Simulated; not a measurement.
# An interface of InP on GaAs, part 2 of 3

The task, for GaAs: strain InP to the base's plane, then build the interface, and read its line-up and energy.

DFT r2SCAN, scalar-relativistic, plane waves, PAW.

### Step 4. Changed: dr2_threshold 1.0e-05, chi_scale 0.1

The COD entry's cell or inner coordinates are ideal or old and differ from later refinements, so a difference from it is no clean test against experiment.

input.yaml

```yaml
crystal:
  lattice:
    - [4.0067550273, 2.1e-09, 0.0001714101]
    - [-2.0033775118, 3.4699516415, -0.0001714101]
    - [2.0035308841, -1.1567390953, 3.4975575229]
  atoms:
    - { symbol: In, position: [-0.0038664573, 0.0038664573, 0.0115915821] }
    - { symbol: P, position: [0.7538664573, 0.2461335427, 0.7384084179] }
basis:
  ecutwfc: 500
kpoints:
  mp_grid: { grid: [9, 9, 8] }
hamiltonian:
  xc: r2scan
scf:
  occupations: { method: gaussian, width: 0.02 }
  convergence: { dr2_threshold: 1.0e-05 }
  initial_density: { chi_scale: 0.1 }
output:
  forces: true
  eigenvalues: true
  stress: true
```

On the command line:

```
$ dft run input.yaml --threads 2 --pin off --max-ram 5120MiB --backend cpu --events-out ev --progress --plain --runs-dir out
```

Log:

```text
Warning: scf.convergence.dr2_threshold = 1e-5 eV is looser than this run's default, which is 1e-7 eV or tighter. The error in the forces grows as the threshold's square root, so leave the key out unless less accurate forces are enough
Warning: output.stress: scf.convergence.dr2_threshold = 1e-5 eV is looser than the 2e-10 eV advised for a printed stress (1e-10 eV for each atom of the cell: 2). What an SCF threshold leaves in a stress goes as its square root, and in the free energy as the threshold itself, and one threshold admits the most on a small cell: of the crystals measured, under no hybrid functional and no lock of the moments, on runs that ended without the residual-converged pass, on stresses that held no estimate of that error, the worst erred by over 100 MPa in a component at 1e-7 eV an atom and by under 5 at 1e-10. Set scf.convergence.dr2_threshold to 2e-10 eV or tighter. The threshold is an SCF's pass mark: one that does not reach it within its budget of iterations ends unconverged, or closes short of it on a stop that the run arms, and scf.convergence.dr2_threshold's page says what that costs each kind of run
Warning: RAYON_NUM_THREADS=2 ignored (pool sized by the plan → 2); use --threads N
Engine: dft, x86_64-unknown-linux-gnu
Pseudopotentials: kind: paw
Pseudopotential: In, paw, valence charge 13, recommended cutoff 500 eV (meta_gga), In.paw
Pseudopotential: P, paw, valence charge 5, recommended cutoff 500 eV (meta_gga), P.paw
Functional definition: r2SCAN
  parameter k0 = 0.174
  parameter k1 = 0.065
  parameter a1 = 4.9479
  exchange = r2scan_x(k0 = k0, k1 = k1, a1 = a1)
  correlation = r2scan_c
Crystal: 2 atoms, lattice volume = 48.626 Å³
Basis set: ecut = 500 eV, 1267 PW (Γ), exchange–correlation on 120×120×128 points (64 copies of the dense FFT grid, shifted against one another)
Bands: 13, of which v1, the nominal top of the filled ones, is band 9 counted from 1 (8 counted from 0)
Symmetry: 2 space group operations
Space group: Cm (ITA 8), of the structure as read, at distance tolerance 3.6e-5 Å
k-points: 185 of 648 (time reversal used)
Non-local potential: In, projectors of the file, l = 0: 2, l = 1: 2, l = 2: 2, l = 3: 2
Non-local potential: P, projectors of the file, l = 0: 2, l = 1: 2, l = 2: 2
PAW form: soft (Blöchl's): semilocal exchange-correlation on the pseudo side does not see the compensation charge
PAW frozen core: In, regenerated for the run's functional (the file was generated under x = pbe(κ = 0.804, μ = 0.2195149727645171), c = pbe(β = 0.06672455060314922))
PAW frozen core: P, regenerated for the run's functional (the file was generated under x = pbe(κ = 0.804, μ = 0.2195149727645171), c = pbe(β = 0.06672455060314922))
PAW one-centre angular grid: In, 590 points (default); XC on 289 of its mesh's 2783 points in the sphere
PAW one-centre angular grid: P, 302 points (default); XC on 160 Gauss nodes
Initial density: superposition of atomic densities (chi_scale 0.1, normalization cell, long waves kept (reshape's long-wave potential 0.00 eV rms))
Initial wavefunctions: pseudopotential atomic-orbital guess
Functional: x = r2scan, c = r2scan; τ floored in thin density (d = 2e-4 eV/Å³)
SCF iter   1: F=—  HF=-6371.761987 eV  |F-HF|=—  |Δ(HF+E_count)|=         —  Δρ=3.75e-2  dr2=8.68e-1  dr2_τ=2.06e-2  ethr=3.10e-3  ⟨swp⟩=6.6  Hψ=16436  notcnv=0
preconditioner: auto → none  [insulator: Δε(μ)=1.194 eV  Ē_g=15.457 eV  σ=0.020 eV  W_gap=1.00  n_scr=14 (ndim 8)  ℏωp=22.6 eV  f_vac=0.000  D(μ)=0.00/eV (n_scr^D=0)  ε∞_Penn≈3.1]
SCF iter   2: F=—  HF=-6371.637106 eV  |F-HF|=—  |Δ(HF+E_count)|=   1.25e-1  Δρ=1.75e-2  dr2=8.80e-2  dr2_τ=2.95e-3  ethr=3.10e-3  ⟨swp⟩=2.8  Hψ=5360  notcnv=0
SCF iter   3: F=—  HF=-6371.654035 eV  |F-HF|=—  |Δ(HF+E_count)|=   1.69e-2  Δρ=6.31e-3  dr2=1.36e-2  dr2_τ=3.93e-4  ethr=4.89e-4  ⟨swp⟩=3.2  Hψ=4304  notcnv=0
SCF iter   4: F=—  HF=-6371.656250 eV  |F-HF|=—  |Δ(HF+E_count)|=   2.21e-3  Δρ=1.01e-3  dr2=3.87e-4  dr2_τ=1.20e-5  ethr=7.53e-5  ⟨swp⟩=3.7  Hψ=5061  notcnv=0
SCF iter   5: F=—  HF=-6371.656177 eV  |F-HF|=—  |Δ(HF+E_count)|=   7.23e-5  Δρ=1.51e-4  dr2=5.63e-6  dr2_τ=4.67e-7  ethr=5.56e-8  ⟨swp⟩=7.3  Hψ=16635  notcnv=0
SCF iter   6: F=-6371.656180 eV  HF=-6371.656180 eV  |F-HF|=2.16e-7  |Δ(HF+E_count)|=   2.50e-6  Δρ=3.40e-5  dr2=5.54e-7  dr2_τ=7.72e-8  ethr=3.13e-8  ⟨swp⟩=4.0  Hψ=11804  notcnv=0
SCF 1 converged in 6 iterations: F = -6371.656180 eV  dr2 = 5.54e-7
SCF converged after 6 iterations
Free energy (F): -6371.656180 eV
Harris-Foulkes:  -6371.656180 eV  (|F-HF|=2.16e-7)
Internal energy: -6371.656180 eV  (E = F + TS)
E sigma→0 (E₀):  -6371.656180 eV
Fermi energy:    7.959336 eV
--- Per-component energies (eV) ---
  E_band       = -55.055106
  E_kinetic    = 314.564138
  E_local      = -1378.304166  (includes V_loc(G=0)·N_el)
  E_nonlocal   = 401.752097
  E_hartree    = 545.604641
  E_xc         = -259.628529
  E_vxc        = -172.103057  (∫ρ·V_xc dr)
  E_paw        = -4761.406728  (= ΣΔE_a)
  E_vpaw       = -322.410126  (= ΣTr[D̂ρ^β])
  E_aug_tail   = 0.000008  (compensation charges beyond the density's cutoff)
  E_vtau       = 10.244104  (kinetic-family band-sum trace: ∫τ·v_τ [+ j·A + Jᵃ·Aᵃ] dr)
  E_ewald      = -1235.112344
  E_core_change = 0.874704  (= ΣΔE_core)
  E_smearing   = -0.000000  (= −TS)
  E_closure    = -0.000000  (closes the sum)
  Σ components = -6371.656180   (vs F -6371.656180, Δ=0.00e0)
--- Forces (eV/Å), atoms counted from 1 ---
  atom   1  In     0.00000375    -0.00000217     0.00875916
  atom   2  P     -0.00000476     0.00000275    -0.00910273
  max |Σ_I F_I| component: 3.44e-4 eV/Å
--- Stress (GPa, compression-positive) ---
        6.618640       0.001978       0.000300
        0.001978       6.620924      -0.000173
        0.000300      -0.000173      -0.078234
  P = ⅓ Tr σ = 4.3871 GPa (43.871 kbar)
--- Band table (eV; the first three rows and the last of 185) ---
  k-point 0: bands = ["-7.5147", "-7.5145", "-7.5109", "-7.3282", "-7.3281", "-4.9702", "6.8941", "7.4535", "7.4536", "8.4648", "11.3956", "11.9759", "11.9765"]
  k-point 1: bands = ["-7.5289", "-7.5078", "-7.5077", "-7.3277", "-7.3277", "-4.7940", "5.3401", "7.2792", "7.2793", "9.6417", "11.5560", "12.2429", "12.2434"]
  k-point 2: bands = ["-7.5694", "-7.4926", "-7.4925", "-7.3251", "-7.3251", "-4.3047", "3.3253", "6.9217", "6.9220", "10.0538", "12.6828", "12.6830", "12.7946"]
  k-point 184: bands = ["-7.7314", "-7.4019", "-7.3971", "-7.3748", "-7.2885", "-2.3184", "1.2864", "4.1082", "5.1101", "9.6737", "10.2392", "16.0960", "16.5509"]
```

It took 14 s on 2 threads of AMD EPYC 7R43 (Zen 3), shared host; peak memory 0.61 GiB.

| run | ending | energy change | pressure (GPa) | gap (eV) | force (eV/Å) | cycles | time |
| --- | --- | --- | --- | --- | --- | --- | --- |
| step 3 | converged | 0 | 4.4 | 1.01 | 0.01 | - | 67 s |
| variant | converged | 0.0 meV/atom | 4.4 | 1.01 | 0.01 | 6 | 14 s |

Same state: the changed convergence setting and start leaves the energy within 0.5 meV/atom.

The pressure that remains comes from the held plane.

### Step 5. Band edges of the strained film

input.yaml

```yaml
crystal:
  lattice:
    - [4.0067550273, 2.1e-09, 0.0001714101]
    - [-2.0033775118, 3.4699516415, -0.0001714101]
    - [2.0035308841, -1.1567390953, 3.4975575229]
  atoms:
    - { symbol: In, position: [-0.0038664573, 0.0038664573, 0.0115915821] }
    - { symbol: P, position: [0.7538664573, 0.2461335427, 0.7384084179] }
basis:
  ecutwfc: 500
kpoints:
  mp_grid: { grid: [9, 9, 8] }
  band_path: { path: [VBM, CBM], npoints: 2 }
hamiltonian:
  xc: r2scan
scf:
  occupations: { method: gaussian, width: 0.02 }
output:
  forces: true
  stress: true
  eigenvalues: true
```

On the command line:

```
$ dft run input.yaml --threads 2 --pin off --max-ram 5120MiB --backend cpu --events-out ev --progress --plain --runs-dir out
```

Log (excerpt; [...] marks lines left out):

```text
Warning: RAYON_NUM_THREADS=2 ignored (pool sized by the plan → 2); use --threads N
[...]
[... 4 set-up lines as earlier in the session ...]
[...]
Crystal: 2 atoms, lattice volume = 48.626 Å³
[...]
  atom   1  In     0.00000410    -0.00000237     0.00909740
  atom   2  P     -0.00000504     0.00000291    -0.00911304
[...]
--- Stress (GPa, compression-positive) ---
        6.618962       0.001970       0.000301
        0.001970       6.621236      -0.000174
        0.000301      -0.000174      -0.079673
  P = ⅓ Tr σ = 4.3868 GPa (43.868 kbar)
--- Band table (eV; the first three rows and the last of 185) ---
  k-point 0: bands = ["-7.5146", "-7.5145", "-7.5108", "-7.3281", "-7.3280", "-4.9698", "6.8943", "7.4539", "7.4540", "8.4651", "11.3959", "11.9761", "11.9767"]
[...]
```

It took 20 s on 2 threads of AMD EPYC 7R43 (Zen 3), shared host; peak memory 0.64 GiB.

### Step 6. Variant: occupations.method tetrahedron_uncorrected, lower_state_search off, width left out

input.yaml, as its differences from that of step 5:

```diff
@@ -12,3 +12,2 @@
   mp_grid: { grid: [9, 9, 8] }
-  band_path: { path: [VBM, CBM], npoints: 2 }
 hamiltonian:
@@ -16,6 +15,7 @@
 scf:
-  occupations: { method: gaussian, width: 0.02 }
+  occupations: { method: tetrahedron_uncorrected }
+  lower_state_search: "off"
 output:
   forces: true
+  eigenvalues: true
   stress: true
-  eigenvalues: true
```

On the command line:

```
$ dft run input.yaml --threads 2 --pin off --max-ram 5120MiB --backend cpu --events-out ev --progress --plain --runs-dir out
```

Log (excerpt; [...] marks lines left out):

```text
Warning: RAYON_NUM_THREADS=2 ignored (pool sized by the plan → 2); use --threads N
[...]
[... 4 set-up lines as earlier in the session ...]
[...]
Crystal: 2 atoms, lattice volume = 48.626 Å³
[...]
  atom   1  In     0.00000415    -0.00000240     0.00909727
  atom   2  P     -0.00000508     0.00000293    -0.00911249
[...]
--- Stress (GPa, compression-positive) ---
        6.618961       0.001970       0.000301
        0.001970       6.621236      -0.000174
        0.000301      -0.000174      -0.079679
  P = ⅓ Tr σ = 4.3868 GPa (43.868 kbar)
--- Band table (eV; the first three rows and the last of 185) ---
  k-point 0: bands = ["-7.5146", "-7.5145", "-7.5108", "-7.3281", "-7.3280", "-4.9698", "6.8943", "7.4539", "7.4540", "8.4651", "11.3959", "11.9761", "11.9767"]
[...]
```

It took 11 s on 2 threads of AMD EPYC 7R43 (Zen 3), shared host; peak memory 0.6 GiB.

| run | ending | energy change | pressure (GPa) | gap (eV) | force (eV/Å) | cycles | time |
| --- | --- | --- | --- | --- | --- | --- | --- |
| step 5 | converged | 0 | 4.4 | 1.01 | 0.01 | 6 | 20 s |
| variant | converged | 0.0 meV/atom (σ→0) | 4.4 | 1.01 | 0.01 | 6 | 11 s |

The changed input (smearing and search for lower states) leaves the energy the same to the digits printed.

### Step 7. Building the stack

6 atoms of InP (111) lie on 6 atoms of GaAs (111), repeated as a superlattice. The planes that meet are Ga and P at one interface, As and In at the other. The film continues the base's lattice.

The stack as built. Its planes from the bottom up:

| plane | atoms per cell | height over the lowest (Å) |
| --- | --- | --- |
| 1 | As | 0.00 |
| 2 | Ga | 0.82 |
| 3 | As | 3.27 |
| 4 | Ga | 4.09 |
| 5 | As | 6.54 |
| 6 | Ga | 7.36 |
| 7 | P | 9.86 |
| 8 | In | 10.81 |
| 9 | P | 13.36 |
| 10 | In | 14.31 |
| 11 | P | 16.85 |
| 12 | In | 17.81 |

(Continued in part 3 of 3.)
